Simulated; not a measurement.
# CH₅AlFN: one molecule under many settings

Aim: run CH₅AlFN under a spread of inputs, and see what each costs and gives.

The runs use an electronic-structure code, Gaussian basis; the settings change from run to run.

## 1. The molecule

The structure was relaxed beforehand with PBE0-D4 in a triple-zeta def2 set.

9 atoms, charge 0, spin multiplicity 1.

Atoms are counted from 1 here; the program's logs count them from 0.

Bond lengths: F1–C2 1.400 Å, C2–N3 1.408 Å, C2–H5 1.094 Å, C2–H6 1.093 Å, N3–Al4 1.782 Å, N3–H7 1.010 Å, Al4–H8 1.580 Å, Al4–H9 1.580 Å. Angles: F1–C2–N3 111.8°, F1–C2–H5 105.5°, F1–C2–H6 106.3°, N3–C2–H5 112.6°, N3–C2–H6 110.4°, H5–C2–H6 109.9°, C2–N3–Al4 126.3°, C2–N3–H7 112.4°, Al4–N3–H7 120.9°, N3–Al4–H8 117.4°, N3–Al4–H9 116.5°, H8–Al4–H9 126.0°.

## 2. revPBE0/aug-cc-pVTZ

This run has coordinates scaled by 1.12, D4 dispersion.

in.yaml

```yaml
crystal:
  periodic: [false, false, false]
  atoms:
    - {symbol: F, position_ang: [1.135574, 1.784195, 1.180613]}
    - {symbol: C, position_ang: [-0.025033, 1.355768, 0.218067]}
    - {symbol: N, position_ang: [0.323291, 0.033862, -0.568128]}
    - {symbol: Al, position_ang: [-0.226180, -1.818953, -0.068727]}
    - {symbol: H, position_ang: [-0.203706, 2.312584, -0.526930]}
    - {symbol: H, position_ang: [-1.012010, 1.186005, 0.923007]}
    - {symbol: H, position_ang: [1.056150, 0.214385, -1.410884]}
    - {symbol: H, position_ang: [0.413321, -3.148931, -1.046298]}
    - {symbol: H, position_ang: [-1.362288, -1.970659, 1.280239]}
basis:
  gaussian: {orbitals: aug-cc-pVTZ}
hamiltonian: {xc: {name: revPBE0}, dispersion: d4}
```

The run is started by

```bash
> dft run in.yaml --threads 2 --pin off --events-out ev --progress --plain --max-ram 4352MiB
```

Output:

```text
Functional definition: revPBE0
  name "revPBE0"
  cite "Zhang & Yang, Phys. Rev. Lett. 80, 890 (1998) doi:10.1103/PhysRevLett.80.890"
  cite "Adamo & Barone, J. Chem. Phys. 110, 6158 (1999) doi:10.1063/1.478522"
  cite "Perdew, Burke & Ernzerhof, Phys. Rev. Lett. 77, 3865 (1996) doi:10.1103/PhysRevLett.77.3865"
  parameter a = 0.25
  parameter kappa = 1.245
  parameter beta = 0.06672455060314922
  exchange = (1 - a)*pbe_x(kappa = kappa, mu = beta*pi^2/3) + a*exact_x
  correlation = pbe_c(beta = beta)
1288 factors; their error is unknown
mean field evaluation 1: about -11912.4003 eV, gradient 5.7e1 eV
mean field evaluation 2: about -11884.5961 eV, gradient 1.1e2 eV
mean field evaluation 4: about -11918.7165 eV, gradient 1.1e1 eV
mean field evaluation 8: about -11918.9015 eV, gradient 2.1e-1 eV
mean field evaluation 16: about -11918.9004 eV, gradient 5.9e-5 eV
mean field -11918.90039454 eV, -438.0115105787 hartree, gradient 5.9e-5 eV, S^2 0.000000; 0 other end points of the search recorded, 0 dependent functions left out
reference -11918.90045527 eV, -438.0115128103 hartree; 20, 20 occupied and 283, 283 virtual orbitals, 1288 factors
Total energy: -11919.21505221 eV, -438.0230740346 hartree
```

Run time: 5.5 s. Hardware: 2 threads of Arm Neoverse V2, shared host; peak memory 0.6 GiB.

## 3. B3LYP5/cc-pVTZ-DK

Options: relativity set to none, high accuracy.

in.yaml

```yaml
crystal:
  periodic: [false, false, false]
  atoms:
    - {symbol: F, position_ang: [1.013905, 1.593031, 1.054119]}
    - {symbol: C, position_ang: [-0.022351, 1.210507, 0.194703]}
    - {symbol: N, position_ang: [0.288653, 0.030234, -0.507257]}
    - {symbol: Al, position_ang: [-0.201946, -1.624065, -0.061363]}
    - {symbol: H, position_ang: [-0.181880, 2.064807, -0.470473]}
    - {symbol: H, position_ang: [-0.903581, 1.058933, 0.824114]}
    - {symbol: H, position_ang: [0.942991, 0.191415, -1.259718]}
    - {symbol: H, position_ang: [0.369037, -2.811546, -0.934195]}
    - {symbol: H, position_ang: [-1.216328, -1.759517, 1.143071]}
basis:
  gaussian: {orbitals: cc-pVTZ-DK}
hamiltonian: {xc: {name: B3LYP5}, pseudopotentials: {relativity: none}}
accuracy: high
output: {forces: true}
```

Same command.

Output (excerpt; [...] marks lines left out):

```text
Functional definition: B3LYP5
  name "B3LYP5"
  cite "Stephens, Devlin, Chabalowski & Frisch, J. Phys. Chem. 98, 11623 (1994) doi:10.1021/j100096a001"
  cite "Becke, Phys. Rev. A 38, 3098 (1988) doi:10.1103/PhysRevA.38.3098"
  cite "Lee, Yang & Parr, Phys. Rev. B 37, 785 (1988) doi:10.1103/PhysRevB.37.785"
  cite "Vosko, Wilk & Nusair, Can. J. Phys. 58, 1200 (1980) doi:10.1139/p80-159"
[...]
3472 factors; integrals over basis functions are off by at most 3.7e-9 eV
[...]
mean field -11919.16813042 eV, -438.0213496907 hartree, gradient 1.8e-8 eV, S^2 0.000000; 0 other end points of the search recorded, 0 dependent functions left out
[...]
reference -11919.16817154 eV, -438.0213512017 hartree; 20, 20 occupied and 174, 174 virtual orbitals, 3472 factors
WARN: the results are in doubt because the basis set is contracted for relativity, which is off
Total energy: -11919.16817154 eV, -438.0213512017 hartree
Atom 0 at     1.013905     1.593031     1.054119 Å, force     0.277558     0.115957     0.237488 eV/Å
Atom 1 at    -0.022351     1.210507     0.194703 Å, force    -0.355163     0.199777    -0.054186 eV/Å
Atom 2 at     0.288653     0.030234    -0.507257 Å, force     0.075780    -0.058735    -0.174117 eV/Å
Atom 3 at    -0.201946    -1.624065    -0.061363 Å, force    -0.062022    -0.261810     0.050608 eV/Å
Atom 4 at    -0.181880     2.064807    -0.470473 Å, force    -0.007763    -0.037288     0.028414 eV/Å
Atom 5 at    -0.903581     1.058933     0.824114 Å, force     0.038918     0.025538    -0.049182 eV/Å
Atom 6 at     0.942991     0.191415    -1.259718 Å, force     0.025829     0.001523    -0.031894 eV/Å
Atom 7 at     0.369037    -2.811546    -0.934195 Å, force    -0.016875     0.022190     0.022387 eV/Å
Atom 8 at    -1.216328    -1.759517     1.143071 Å, force     0.023739    -0.007152    -0.029517 eV/Å
Dipole moment:    -0.157378    -0.045960    -0.314923 e Å
In doubt: the basis set is contracted for relativity, which is off
```

Run time: 17 s. Hardware: 2 threads of Arm Neoverse V2, shared host; peak memory 1 GiB.

Largest force 0.411 eV/Å, dipole 1.71 D. The log holds a warning on this run.

## 4. B3LYP5/ANO-RCC-VTZP

in.yaml: that of step 3 with these lines changed.

```diff
@@ -13,5 +13,4 @@
 basis:
-  gaussian: {orbitals: cc-pVTZ-DK}
-hamiltonian: {xc: {name: B3LYP5}, pseudopotentials: {relativity: none}}
-accuracy: high
+  gaussian: {orbitals: ANO-RCC-VTZP}
+hamiltonian: {xc: {name: B3LYP5}}
 output: {forces: true}
```

Launched as before.

Output (excerpt; [...] marks lines left out):

```text
Functional definition: B3LYP5
  name "B3LYP5"
  cite "Stephens, Devlin, Chabalowski & Frisch, J. Phys. Chem. 98, 11623 (1994) doi:10.1021/j100096a001"
  cite "Becke, Phys. Rev. A 38, 3098 (1988) doi:10.1103/PhysRevA.38.3098"
  cite "Lee, Yang & Parr, Phys. Rev. B 37, 785 (1988) doi:10.1103/PhysRevB.37.785"
  cite "Vosko, Wilk & Nusair, Can. J. Phys. 58, 1200 (1980) doi:10.1139/p80-159"
[...]
1340 factors; their error is unknown
[...]
mean field -11937.96534459 eV, -438.7121345703 hartree, gradient 3.4e-5 eV, S^2 0.000000; 0 other end points of the search recorded, 0 dependent functions left out
[...]
reference -11937.96566492 eV, -438.7121463421 hartree; 20, 20 occupied and 174, 174 virtual orbitals, 1340 factors
Total energy: -11937.96566492 eV, -438.7121463421 hartree
Relativity: scalar
Atom 0 at     1.013905     1.593031     1.054119 Å, force     0.358136     0.157683     0.314443 eV/Å
Atom 1 at    -0.022351     1.210507     0.194703 Å, force    -0.502892     0.133843    -0.203029 eV/Å
Atom 2 at     0.288653     0.030234    -0.507257 Å, force     0.102173    -0.068582    -0.146534 eV/Å
Atom 3 at    -0.201946    -1.624065    -0.061363 Å, force    -0.069928    -0.282189     0.048319 eV/Å
Atom 4 at    -0.181880     2.064807    -0.470473 Å, force     0.013539    -0.040177     0.062486 eV/Å
Atom 5 at    -0.903581     1.058933     0.824114 Å, force     0.071449     0.038096    -0.034581 eV/Å
Atom 6 at     0.942991     0.191415    -1.259718 Å, force     0.006868    -0.005113    -0.021753 eV/Å
Atom 7 at     0.369037    -2.811546    -0.934195 Å, force    -0.039028     0.067330     0.054500 eV/Å
Atom 8 at    -1.216328    -1.759517     1.143071 Å, force     0.059683    -0.000892    -0.073853 eV/Å
Dipole moment:    -0.185059    -0.075461    -0.324897 e Å
```

It took 9 s on 2 threads of Arm Neoverse V2, shared host; peak memory 0.57 GiB.

Largest force 0.559 eV/Å, dipole 1.83 D.

## 5. revPBE0/aug-cc-pVDZ

This run has density fitting with cc-pVTZ-jkfit, D4 dispersion.

in.yaml: that of step 4 with these lines changed.

```diff
@@ -13,4 +13,4 @@
 basis:
-  gaussian: {orbitals: ANO-RCC-VTZP}
-hamiltonian: {xc: {name: B3LYP5}}
+  gaussian: {orbitals: aug-cc-pVDZ, fitting: {mean_field: cc-pVTZ-jkfit}}
+hamiltonian: {xc: {name: revPBE0}, dispersion: d4}
 output: {forces: true}
```

Launched as before.

Output (excerpt; [...] marks lines left out):

```text
Functional definition: revPBE0
  name "revPBE0"
  cite "Zhang & Yang, Phys. Rev. Lett. 80, 890 (1998) doi:10.1103/PhysRevLett.80.890"
  cite "Adamo & Barone, J. Chem. Phys. 110, 6158 (1999) doi:10.1063/1.478522"
  cite "Perdew, Burke & Ernzerhof, Phys. Rev. Lett. 77, 3865 (1996) doi:10.1103/PhysRevLett.77.3865"
[...]
508 factors; integrals over basis functions are off by at most 3.8e-1 eV
[...]
mean field -11919.47082406 eV, -438.0324734768 hartree, gradient 3.4e-5 eV, S^2 0.000000; 0 other end points of the search recorded, 0 dependent functions left out
[...]
reference -11919.47088612 eV, -438.0324757574 hartree; 20, 20 occupied and 121, 121 virtual orbitals, 508 factors
Total energy: -11919.80048542 eV, -438.0445883082 hartree
Atom 0 at     1.013905     1.593031     1.054119 Å, force     0.409016     0.167303     0.353325 eV/Å
Atom 1 at    -0.022351     1.210507     0.194703 Å, force    -0.293931    -0.041529    -0.198617 eV/Å
Atom 2 at     0.288653     0.030234    -0.507257 Å, force     0.172310     0.345301    -0.226311 eV/Å
Atom 3 at    -0.201946    -1.624065    -0.061363 Å, force    -0.165657    -0.573261     0.155566 eV/Å
Atom 4 at    -0.181880     2.064807    -0.470473 Å, force    -0.026638     0.175389    -0.113176 eV/Å
Atom 5 at    -0.903581     1.058933     0.824114 Å, force    -0.161420    -0.017645     0.124133 eV/Å
Atom 6 at     0.942991     0.191415    -1.259718 Å, force     0.096811     0.030341    -0.117772 eV/Å
Atom 7 at     0.369037    -2.811546    -0.934195 Å, force     0.043344    -0.083557    -0.066964 eV/Å
Atom 8 at    -1.216328    -1.759517     1.143071 Å, force    -0.073836    -0.002342     0.089817 eV/Å
Dipole moment:    -0.177419    -0.071792    -0.316757 e Å
```

Wall time 1.9 s (2 threads of Arm Neoverse V2, shared host).

Largest force 0.617 eV/Å, dipole 1.78 D.

## 6. rPW86-PBE/6-31++G**

Options: rVV10 dispersion.

in.yaml: that of step 5 with these lines changed.

```diff
@@ -13,4 +13,4 @@
 basis:
-  gaussian: {orbitals: aug-cc-pVDZ, fitting: {mean_field: cc-pVTZ-jkfit}}
-hamiltonian: {xc: {name: revPBE0}, dispersion: d4}
+  gaussian: {orbitals: "6-31++G**"}
+hamiltonian: {xc: {name: rPW86-PBE}, dispersion: rvv10}
 output: {forces: true}
```

Same command.

Output (excerpt; [...] marks lines left out):

```text
Functional definition: rPW86-PBE+rVV10
  name "rPW86-PBE+rVV10"
  cite "Murray, Lee & Langreth, J. Chem. Theory Comput. 5, 2754 (2009) doi:10.1021/ct900365q"
  cite "Perdew, Burke & Ernzerhof, Phys. Rev. Lett. 77, 3865 (1996) doi:10.1103/PhysRevLett.77.3865"
  cite "Vydrov & Van Voorhis, J. Chem. Phys. 133, 244103 (2010) doi:10.1063/1.3521275"
  cite "Sabatini, Gorni & de Gironcoli, Phys. Rev. B 87, 041108(R) (2013) doi:10.1103/PhysRevB.87.041108"
  parent "pbe"
[...]
1087 factors; their error is unknown
[...]
mean field -11935.90057936 eV, -438.6362558476 hartree, gradient 1.9e-5 eV, S^2 0.000000; 0 other end points of the search recorded, 0 dependent functions left out
[...]
reference -11935.90074766 eV, -438.6362620326 hartree; 20, 20 occupied and 90, 90 virtual orbitals, 1087 factors
Total energy: -11935.90074766 eV, -438.6362620326 hartree
Atom 0 at     1.013905     1.593031     1.054119 Å, force     1.032197     0.403021     0.861270 eV/Å
Atom 1 at    -0.022351     1.210507     0.194703 Å, force    -0.881208     0.089245    -0.435887 eV/Å
Atom 2 at     0.288653     0.030234    -0.507257 Å, force     0.004967    -0.041492    -0.182657 eV/Å
Atom 3 at    -0.201946    -1.624065    -0.061363 Å, force    -0.167688    -0.666507     0.156198 eV/Å
Atom 4 at    -0.181880     2.064807    -0.470473 Å, force    -0.054469     0.234812    -0.179552 eV/Å
Atom 5 at    -0.903581     1.058933     0.824114 Å, force    -0.248147    -0.046904     0.156676 eV/Å
Atom 6 at     0.942991     0.191415    -1.259718 Å, force     0.338476     0.061757    -0.387357 eV/Å
Atom 7 at     0.369037    -2.811546    -0.934195 Å, force     0.040122    -0.055851    -0.064782 eV/Å
Atom 8 at    -1.216328    -1.759517     1.143071 Å, force    -0.064248     0.021919     0.076092 eV/Å
Dipole moment:    -0.178539    -0.065894    -0.330002 e Å
```

It took 6 s on 2 threads of Arm Neoverse V2, shared host.

Largest force 1.403 eV/Å, dipole 1.83 D.

(Continued in part 2 of 2.)
